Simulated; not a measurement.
# ZrO2 (Cubic zirconia): a point defect seen from the nuclei (Br on an O site), part 3 of 3

How do the nuclei near a point defect see it? The defect is Br on an O site in ZrO2 (Cubic zirconia) (cell charge +1), first unrelaxed. The cell is a supercell built from a COD entry (the entry's cell lengths or inner coordinates differ somewhat from later room-temperature determinations). Planned: a single point, then a relaxation, then a check of kind with precision with grid.

DFT, PBE, plane-wave PAW, default files, scalar-relativistic, as far as a step names no other.

### Step 4. A check on settings: scf.eigensolver.kind = davidson, basis.precision = f64, kpoints.mp_grid.grid = [4, 4, 4]

The COD entry's cell or inner coordinates are ideal or old and differ from later refinements, so a difference from it is no clean test against experiment.

input.yaml reads:

```yaml
crystal:
  lattice:
    - [0.0, 5.07, 5.07]
    - [5.07, 0.0, 5.07]
    - [5.07, 5.07, 0.0]
  atoms:
    - { symbol: Zr, position: [0.0, 0.0, 0.0] }
    - { symbol: Zr, position: [0.0, 0.0, 0.5] }
    - { symbol: Zr, position: [0.0, 0.5, 0.0] }
    - { symbol: Zr, position: [0.0, 0.5, 0.5] }
    - { symbol: Zr, position: [0.5, 0.0, 0.0] }
    - { symbol: Zr, position: [0.5, 0.0, 0.5] }
    - { symbol: Zr, position: [0.5, 0.5, 0.0] }
    - { symbol: Zr, position: [0.5, 0.5, 0.5] }
    - { symbol: Br, position: [0.125, 0.125, 0.125] }
    - { symbol: O, position: [0.125, 0.125, 0.625] }
    - { symbol: O, position: [0.125, 0.625, 0.125] }
    - { symbol: O, position: [0.125, 0.625, 0.625] }
    - { symbol: O, position: [0.625, 0.125, 0.125] }
    - { symbol: O, position: [0.625, 0.125, 0.625] }
    - { symbol: O, position: [0.625, 0.625, 0.125] }
    - { symbol: O, position: [0.625, 0.625, 0.625] }
    - { symbol: O, position: [0.375, 0.375, 0.375] }
    - { symbol: O, position: [0.375, 0.375, 0.875] }
    - { symbol: O, position: [0.375, 0.875, 0.375] }
    - { symbol: O, position: [0.375, 0.875, 0.875] }
    - { symbol: O, position: [0.875, 0.375, 0.375] }
    - { symbol: O, position: [0.875, 0.375, 0.875] }
    - { symbol: O, position: [0.875, 0.875, 0.375] }
    - { symbol: O, position: [0.875, 0.875, 0.875] }
total_charge: 1
kpoints:
  mp_grid: { grid: [4, 4, 4] }
scf:
  occupations: { method: fermi_dirac, width: 0.01 }
  eigensolver: { kind: davidson }
hamiltonian:
  xc: pbe
  pseudopotentials: { kind: paw }
output:
  forces: true
  stress: true
  populations: true
  efg:
    quadrupole_moments_barn: { Zr: -0.176, Br: 0.2579, O: -0.02558 }
    contact_densities: true
  write_density: true
  write_potential: true
  elf: true
  volumetric_format: npy
basis:
  precision: f64
```

Launch:

```
$ dft run input.yaml --threads 1 --pin off --max-ram 2560MiB --backend cpu --events-out ev --progress --plain --runs-dir out
```

The program printed:

```text
Warning: RAYON_NUM_THREADS=1 ignored (pool sized by the plan → 1); use --threads N
Zr: output.efg is read without spin–orbit coupling, which moves field gradients at and beside such atoms by some per cent and up to a factor of two; PAW files take it under magnetization.noncollinear and magnetization.spin_orbit
Engine: dft, aarch64-unknown-linux-gnu
Pseudopotentials: kind: paw
Pseudopotential: Zr, paw, valence charge 12, recommended cutoff 420 eV (normal), Zr.paw
Pseudopotential: Br, paw, valence charge 7, recommended cutoff 420 eV (normal), Br.paw
Pseudopotential: O, paw, valence charge 6, recommended cutoff 420 eV (normal), O.paw
Functional definition: PBE
  parameter kappa = 0.804
  parameter beta = 0.06672455060314922
  exchange = pbe_x(kappa = kappa, mu = beta*pi^2/3)
  correlation = pbe_c(beta = beta)
Crystal: 24 atoms, lattice volume = 260.648 Å³
Basis set: ecut = 420 eV, 5029 PW (Γ), exchange–correlation on 96×96×96 points (8 copies of the dense FFT grid, shifted against one another)
Bands: 120, of which v1, the nominal top of the filled ones, is band 96 counted from 1 (95 counted from 0)
Symmetry: 24 space group operations
Space group: F-43m (ITA 216), of the structure as read, at distance tolerance 6.4e-5 Å
k-points: 8 of 64 (time reversal used)
Non-local potential: Zr, projectors of the file, l = 0: 3, l = 1: 2, l = 2: 2, l = 3: 2
Non-local potential: Br, projectors of the file, l = 0: 2, l = 1: 2, l = 2: 2
Non-local potential: O, projectors of the file, l = 0: 2, l = 1: 2, l = 2: 1
PAW form: soft (Blöchl's): semilocal exchange-correlation on the pseudo side does not see the compensation charge
PAW one-centre angular grid: Zr, 590 points (default); XC on 64 Gauss nodes
PAW one-centre angular grid: Br, 110 points (default); XC on 64 Gauss nodes
PAW one-centre angular grid: O, 110 points (default); XC on 64 Gauss nodes
Initial density: superposition of atomic densities (neutral atoms scaled as one to the charged cell's electrons: chi_scale 0, normalization atom), corrected by the library's trained network
Initial wavefunctions: pseudopotential atomic-orbital guess
Functional: x = pbe(κ = 0.804, μ = 0.2195149727645171), c = pbe(β = 0.06672455060314922)
SCF iter   1: F=—  HF=-44809.614892 eV  |F-HF|=—  |Δ(HF+E_count)|=         —  Δρ=1.14e-2  dr2=3.33e-1  ethr=1.77e-3  ⟨swp⟩=6.6  Hψ=4247  notcnv=0
preconditioner: auto → Resta (q_TF=auto, 2.593 Å⁻¹)  ε∞=4.4  [insulator: Δε(μ)=2.970 eV  Ē_g=16.622 eV  σ=0.010 eV  W_gap=1.00  n_scr=64 (ndim 8)  ℏωp=30.5 eV  f_vac=0.018  D(μ)=0.00/eV (n_scr^D=0)  ε∞_Penn≈4.4]
SCF iter   2: F=—  HF=-44809.540095 eV  |F-HF|=—  |Δ(HF+E_count)|=   7.48e-2  Δρ=3.79e-3  dr2=3.61e-2  ethr=1.74e-4  ⟨swp⟩=6.0  Hψ=2501  notcnv=0  defer=1
SCF iter   3: F=—  HF=-44809.534502 eV  |F-HF|=—  |Δ(HF+E_count)|=   5.59e-3  Δρ=1.88e-3  dr2=9.86e-3  ethr=1.88e-5  ⟨swp⟩=6.2  Hψ=2325  notcnv=0  defer=1
iter 4 solved again at ethr=3.51e-7 eV; its pass at ethr=5.14e-6 eV (dr2=6.75e-4 eV) is discarded
SCF iter   4: F=—  HF=-44809.533849 eV  |F-HF|=—  |Δ(HF+E_count)|=   6.53e-4  Δρ=5.25e-4  dr2=6.84e-4  ethr=3.51e-7  ⟨swp⟩=2.5  Hψ=4651  notcnv=0  defer=1
SCF iter   5: F=—  HF=-44809.533970 eV  |F-HF|=—  |Δ(HF+E_count)|=   1.21e-4  Δρ=4.44e-4  dr2=4.39e-4  ethr=3.51e-7  ⟨swp⟩=4.1  Hψ=2440  notcnv=0  defer=1
SCF iter   6: F=—  HF=-44809.533902 eV  |F-HF|=—  |Δ(HF+E_count)|=   6.82e-5  Δρ=1.18e-4  dr2=3.55e-5  ethr=2.29e-7  ⟨swp⟩=4.0  Hψ=2131  notcnv=0
SCF iter   7: F=—  HF=-44809.533182 eV  |F-HF|=—  |Δ(HF+E_count)|=   7.20e-4  Δρ=3.47e-5  dr2=3.19e-6  ethr=1.85e-8  ⟨swp⟩=3.4  Hψ=2157  notcnv=0
SCF iter   8: F=—  HF=-44809.533187 eV  |F-HF|=—  |Δ(HF+E_count)|=   5.29e-6  Δρ=2.38e-5  dr2=1.23e-6  ethr=1.66e-9  ⟨swp⟩=4.0  Hψ=2272  notcnv=0
SCF iter   9: F=—  HF=-44809.533187 eV  |F-HF|=—  |Δ(HF+E_count)|=   3.52e-9  Δρ=8.68e-6  dr2=1.75e-7  ethr=6.40e-10  ⟨swp⟩=4.0  Hψ=2093  notcnv=0
SCF iter  10: F=-44809.533187 eV  HF=-44809.533187 eV  |F-HF|=6.52e-9  |Δ(HF+E_count)|=   5.94e-8  Δρ=2.19e-6  dr2=1.07e-8  ethr=9.14e-11  ⟨swp⟩=4.0  Hψ=2222  notcnv=0
SCF 1 converged in 10 iterations: F = -44809.533187 eV  dr2 = 1.07e-8
  Residual-converged pass: ⟨swp⟩=6.2  Hψ=4319  notcnv=0  max |occ|·‖R‖ = 9.6e-9 eV (tolerance 1.0e-8 eV)  dr2=1.16e-8  dr2_onsite=7.62e-10  max |Δocc| = 0.0e0
SCF converged after 10 iterations
Free energy (F): -44809.533187 eV
Harris-Foulkes:  -44809.533187 eV  (|F-HF|=6.52e-9)
Internal energy: -44809.533187 eV  (E = F + TS)
E sigma→0 (E₀):  -44809.533187 eV
Fermi energy:    14.545401 eV
--- Per-component energies (eV) ---
  E_band       = -334.429720
  E_kinetic    = 5492.590802
  E_local      = -8779.351757  (includes V_loc(G=0)·N_el)
  E_nonlocal   = 1397.828559
  E_hartree    = 2905.373365
  E_xc         = -2692.805246
  E_vxc        = -3080.646576  (∫ρ·V_xc dr)
  E_paw        = -28239.908525  (= ΣΔE_a)
  E_vpaw       = -1175.635321  (= ΣTr[D̂ρ^β])
  E_aug_tail   = 0.037766  (compensation charges beyond the density's cutoff)
  E_ewald      = -14893.298150
  E_smearing   = -0.000000  (= −TS)
  E_closure    = 0.000000  (closes the sum)
  E_deformation_potential = 22.589171  (in the stress; not in F)
  Σ components = -44809.533187   (vs F -44809.533187, Δ=0.00e0)
--- Forces (eV/Å), atoms counted from 1 ---
  atom   1  Zr    -6.33874500    -6.33874500    -6.33874500
  atom   2  Zr     6.33874500     6.33874500    -6.33874500
  atom   3  Zr     6.33874500    -6.33874500     6.33874500
  atom   4  Zr    -0.19121148     0.19121148     0.19121148
  atom   5  Zr    -6.33874500     6.33874500     6.33874500
  atom   6  Zr     0.19121148    -0.19121148     0.19121148
  atom   7  Zr     0.19121148     0.19121148    -0.19121148
  atom   8  Zr    -0.19121148    -0.19121148    -0.19121148
  atom   9  Br    -0.00000000     0.00000000    -0.00000000
  atom  10  O     -0.00000000     0.00000000    -0.01593758
  atom  11  O     -0.00000000    -0.01593758    -0.00000000
  atom  12  O      0.01593758     0.00000000     0.00000000
  atom  13  O     -0.01593758     0.00000000     0.00000000
  atom  14  O     -0.00000000     0.01593758     0.00000000
  atom  15  O     -0.00000000     0.00000000     0.01593758
  atom  16  O     -0.00000000     0.00000000     0.00000000
  atom  17  O      0.00000000    -0.00000000     0.00000000
  atom  18  O      0.00000000    -0.00000000    -0.16525722
  atom  19  O      0.00000000    -0.16525722     0.00000000
  atom  20  O      0.16525722    -0.00000000    -0.00000000
  atom  21  O     -0.16525722    -0.00000000    -0.00000000
  atom  22  O      0.00000000     0.16525722     0.00000000
  atom  23  O      0.00000000     0.00000000     0.16525722
  atom  24  O     -0.00000000     0.00000000     0.00000000
  max |Σ_I F_I| component: 4.33e-15 eV/Å
--- Stress (GPa, compression-positive) ---
       29.546007       0.000000       0.000000
        0.000000      29.546007       0.000000
        0.000000       0.000000      29.546007
  P = ⅓ Tr σ = 29.5460 GPa (295.460 kbar)
--- PAW observables at the nuclei: V_zz in 10²¹ V/m², potentials from the cell's mean, atoms counted from 1 ---
  atom   1  Zr V_zz =    -1.222337   η = 0.0000   by run symmetry: allowed   C_q = +5.2019 MHz
            electrostatic potential = -5927.940824 V   contact ρ = 490527.000583 e/Å³
  atom   2  Zr V_zz =    -1.222337   η = 0.0000   by run symmetry: allowed   C_q = +5.2019 MHz
            electrostatic potential = -5927.940824 V   contact ρ = 490527.000583 e/Å³
  atom   3  Zr V_zz =    -1.222337   η = 0.0000   by run symmetry: allowed   C_q = +5.2019 MHz
            electrostatic potential = -5927.940824 V   contact ρ = 490527.000583 e/Å³
  atom   4  Zr V_zz =    -0.650298   η = 0.0000   by run symmetry: allowed   C_q = +2.7674 MHz
            electrostatic potential = -5927.767400 V   contact ρ = 490526.253987 e/Å³
  atom   5  Zr V_zz =    -1.222337   η = 0.0000   by run symmetry: allowed   C_q = +5.2019 MHz
            electrostatic potential = -5927.940824 V   contact ρ = 490527.000583 e/Å³
  atom   6  Zr V_zz =    -0.650298   η = 0.0000   by run symmetry: allowed   C_q = +2.7674 MHz
            electrostatic potential = -5927.767400 V   contact ρ = 490526.253987 e/Å³
  atom   7  Zr V_zz =    -0.650298   η = 0.0000   by run symmetry: allowed   C_q = +2.7674 MHz
            electrostatic potential = -5927.767400 V   contact ρ = 490526.253987 e/Å³
  atom   8  Zr V_zz =    -0.650298   η = 0.0000   by run symmetry: allowed   C_q = +2.7674 MHz
            electrostatic potential = -5927.767400 V   contact ρ = 490526.253987 e/Å³
  atom   9  Br V_zz =    -0.000000   η = 0.0000   by run symmetry: forbidden   C_q = -0.0000 MHz
            electrostatic potential = -4914.743212 V   contact ρ = 293243.390290 e/Å³
  atom  10  O  V_zz =    +0.166697   η = 0.8932   by run symmetry: allowed   C_q = -0.1031 MHz
            electrostatic potential = -630.371119 V   contact ρ = 2156.712719 e/Å³
  atom  11  O  V_zz =    +0.166697   η = 0.8932   by run symmetry: allowed   C_q = -0.1031 MHz
            electrostatic potential = -630.371119 V   contact ρ = 2156.712719 e/Å³
  atom  12  O  V_zz =    +0.166697   η = 0.8932   by run symmetry: allowed   C_q = -0.1031 MHz
            electrostatic potential = -630.371119 V   contact ρ = 2156.712719 e/Å³
  atom  13  O  V_zz =    +0.166697   η = 0.8932   by run symmetry: allowed   C_q = -0.1031 MHz
            electrostatic potential = -630.371119 V   contact ρ = 2156.712719 e/Å³
  atom  14  O  V_zz =    +0.166697   η = 0.8932   by run symmetry: allowed   C_q = -0.1031 MHz
            electrostatic potential = -630.371119 V   contact ρ = 2156.712719 e/Å³
  atom  15  O  V_zz =    +0.166697   η = 0.8932   by run symmetry: allowed   C_q = -0.1031 MHz
            electrostatic potential = -630.371119 V   contact ρ = 2156.712719 e/Å³
  atom  16  O  V_zz =    +0.000000   η = 0.0000   by run symmetry: forbidden   C_q = -0.0000 MHz
            electrostatic potential = -630.361158 V   contact ρ = 2156.645543 e/Å³
  atom  17  O  V_zz =    -0.000000   η = 0.0000   by run symmetry: forbidden   C_q = +0.0000 MHz
            electrostatic potential = -630.487544 V   contact ρ = 2156.684021 e/Å³
  atom  18  O  V_zz =    +1.179885   η = 0.7215   by run symmetry: allowed   C_q = -0.7298 MHz
            electrostatic potential = -630.133553 V   contact ρ = 2156.856571 e/Å³
  atom  19  O  V_zz =    +1.179885   η = 0.7215   by run symmetry: allowed   C_q = -0.7298 MHz
            electrostatic potential = -630.133553 V   contact ρ = 2156.856571 e/Å³
  atom  20  O  V_zz =    +1.179885   η = 0.7215   by run symmetry: allowed   C_q = -0.7298 MHz
            electrostatic potential = -630.133553 V   contact ρ = 2156.856571 e/Å³
  atom  21  O  V_zz =    +1.179885   η = 0.7215   by run symmetry: allowed   C_q = -0.7298 MHz
            electrostatic potential = -630.133553 V   contact ρ = 2156.856571 e/Å³
  atom  22  O  V_zz =    +1.179885   η = 0.7215   by run symmetry: allowed   C_q = -0.7298 MHz
            electrostatic potential = -630.133553 V   contact ρ = 2156.856571 e/Å³
  atom  23  O  V_zz =    +1.179885   η = 0.7215   by run symmetry: allowed   C_q = -0.7298 MHz
            electrostatic potential = -630.133553 V   contact ρ = 2156.856571 e/Å³
  atom  24  O  V_zz =    +0.000000   η = 0.0000   by run symmetry: forbidden   C_q = -0.0000 MHz
            electrostatic potential = -630.459244 V   contact ρ = 2157.111948 e/Å³
--- Band table (eV; the first three rows and the last of 8) ---
  k-point 0: bands = ["-35.0602", "-35.0123", "-35.0123", "-35.0123", "-34.8244", "-34.7937", "-34.7937", "-34.7937", "-14.4909", "-13.6887", "-13.6887", "-13.6887", "-13.5508", "-13.5508", "-13.4048", "-13.3278", "-13.3278", "-13.3278", "-12.9661", "-12.9661", "-12.9661", "-12.8596", "-12.8596", "-12.8596", "-12.8204", "-12.8204", "-12.7884", "-12.7884", "-12.7884", "-12.7052", "-12.7052", "-12.7052", "-5.4284", "-4.3457", "-4.3066", "-4.3066", "-4.3066", "-3.9216", "-3.9216", "-3.7723", "-3.0075", "-3.0075", "-2.9438", "-2.9438", "-2.9438", "-2.9096", "-2.7057", "-2.4016", "5.7963", "5.7963", "5.7963", "7.4381", "7.4381", "7.4381", "8.3940", "8.3940", "8.3940", "8.4620", "8.4620", "8.7781", "8.7781", "8.7781", "9.6788", "9.6788", "9.6788", "9.8817", "9.8817", "9.8817", "10.3880", "10.4191", "10.4191", "10.4191", "10.4814", "10.4814", "10.4814", "10.7040", "11.2570", "11.2570", "11.3702", "11.3702", "11.3702", "11.4012", "11.4012", "11.4012", "11.4762", "11.4762", "11.4762", "11.5097", "11.5097", "11.5097", "12.5246", "12.5246", "12.5246", "13.1121", "13.1121", "13.1121", "15.9747", "15.9747", "16.1369", "16.1369", "16.1369", "16.7150", "16.7150", "16.7150", "17.0895", "17.0895", "17.1020", "17.1020", "17.1020", "17.7942", "17.7942", "17.7942", "18.7898", "18.7898", "19.0543", "19.0543", "19.0543", "19.0579", "19.3177", "20.3292"]
[... 3 lines left out ...]
--- Löwdin populations: 24 sites ---
  site symbol       q [e]
     0     Zr     10.7355
     1     Zr     10.7355
     2     Zr     10.7355
     3     Zr     10.4859
     4     Zr     10.7355
     5     Zr     10.4859
     6     Zr     10.4859
     7     Zr     10.4859
     8     Br      6.2248
     9      O      6.6611
    10      O      6.6611
    11      O      6.6611
    12      O      6.6611
    13      O      6.6611
    14      O      6.6611
    15      O      6.6704
    16      O      6.6680
    17      O      6.6793
    18      O      6.6793
    19      O      6.6793
    20      O      6.6793
    21      O      6.6793
    22      O      6.6793
    23      O      6.6252
  spilling = 0.004604 (of n_electrons = 192.000000)
```

Run time: 84 s. Hardware: 1 thread of Arm Neoverse V1, shared host; peak memory 0.65 GiB.

State: gap on the mesh 2.86 eV, largest force 10.979 eV/Å, pressure 29.5 GPa.

Against step 2 (V_zz in 10²¹ V/m²):

```csv
site,atoms,"V_zz, PBE","V_zz, new settings","η, PBE","η, new settings"
Br,9,0.00,0.00,–,–
Zr1,"1, 2, 3, …",-1.22,-1.22,0.00,0.00
O18,"18, 19, 20, …",1.18,1.18,0.72,0.72
O10,"10, 11, 12, …",0.17,0.17,0.89,0.89
Zr4,"4, 6, 7, …",-0.65,-0.65,0.00,0.00
O17,17,0.00,0.00,–,–
O24,24,0.00,0.00,–,–
O16,16,0.00,0.00,–,–
```

The sizes of the gradients above 0.15 moved by 0.1 % in the median, 0.2 % at the site that moves most (small gradients counted from 0.15; O10, 0.167). The free energy stayed within 0.1 meV/atom.

### Step 5. Simulated spectra, from step 3

⁹¹Zr (I = 5/2, Q = -176.0 mb) at 14.1 T, Larmor frequency 56.0 MHz. Second-order quadrupolar shifts of the central transition; chemical shifts are not computed, so all sites share one zero.

```csv
site,count,C_Q (MHz),η,ν_Q (MHz),δ_QIS (ppm)
Zr1,4,9.97,0.00,1.50,-189.8
Zr4,4,3.58,0.00,0.537,-24.4
```

⁹¹Zr central transition, under fast magic-angle spinning:

kHz, intensity and a bar:
```
    -27.3          0 
    -25.1          2 
    -23.0          2 
    -20.8          2 #
    -18.7          2 #
    -16.6         19 ######
    -14.4         16 #####
    -12.3         13 ####
    -10.2         13 ####
     -8.0         14 ####
     -5.9         19 ######
     -3.8         29 #########
     -1.6        100 ##############################
      0.5         19 ######
```

### Step 6. Summary of results

The summary covers parts 1 to 3.

| quantity | value |
| --- | --- |
| state (step 3) | gap on the mesh 3.06 eV, largest force 0.028 eV/Å, pressure 28.6 GPa |
| V_zz by site, step 3 (10²¹ V/m²) | Br 0.00, Zr1 -2.34, O18 0.40, O10 0.99, Zr4 -0.84, O17 0.00, O24 0.00, O16 0.00 |
| largest C_Q in size, step 3 | 9.97 MHz, ⁹¹Zr at Zr1 |
| step 3 (ions relaxed) against step 2 | 79 % in the median, over a factor of two at the site that moves most (small gradients counted from 0.15; O10, 0.17 to 0.99) |
| step 4 (scf.eigensolver.kind = davidson, basis.precision = f64, kpoints.mp_grid.grid = [4, 4, 4]) against step 2, before relaxation | 0.1 % in the median, 0.2 % at the site that moves most (small gradients counted from 0.15; O10, 0.167 to 0.167) |

What this shows: Site Zr1 (7 O at 2.00–2.30 Å, 1 Br at 2.39 Å) carries the largest gradient. The runs allow no spin. The relaxation kept the symmetry F-43m, so a distorted place of lower energy may have been missed. The cell stands at 29 GPa, so host cell and defect together are far from ambient conditions, and the values don't describe a crystal at zero pressure. Relaxing moved atoms by up to 0.20 Å and single gradients by over a factor of two at the worst site (79 % in the median) (gradients over 0.15 counted), so at some sites the starting positions were a poor guide. At 14.1 T the ⁹¹Zr line of the largest coupling listed spans about 23 kHz under magic-angle spinning and 55 kHz static, from the quadrupolar part alone (no shift anisotropy). The defect repeats with the cell of 24 atoms, so it feels its images: sites between two images don't show the values beside a lone defect, and zeros or small values of η there can come from the images' arrangement. The relaxation keeps the site symmetry -43m of the start, so the impurity can't leave its site; a start off the site could end lower. This high-symmetry form of ZrO2 is unstable when cold, to shifts of the oxygen columns, towards the tetragonal form. The symmetry of the cell holds that distortion back, wholly or in part, and it would change the gradients strongly. A uniform background compensates the cell's charge. The cell keeps the host's lattice, where the PBE pressure is 29 GPa (in a charged cell this depends on the convention for the mean potential). The program warns that gradients near heavy atoms lack spin–orbit coupling.

The gaps are Kohn-Sham values of a semilocal functional, not quasiparticle or optical gaps. Such gaps usually fall short of the measured ones.
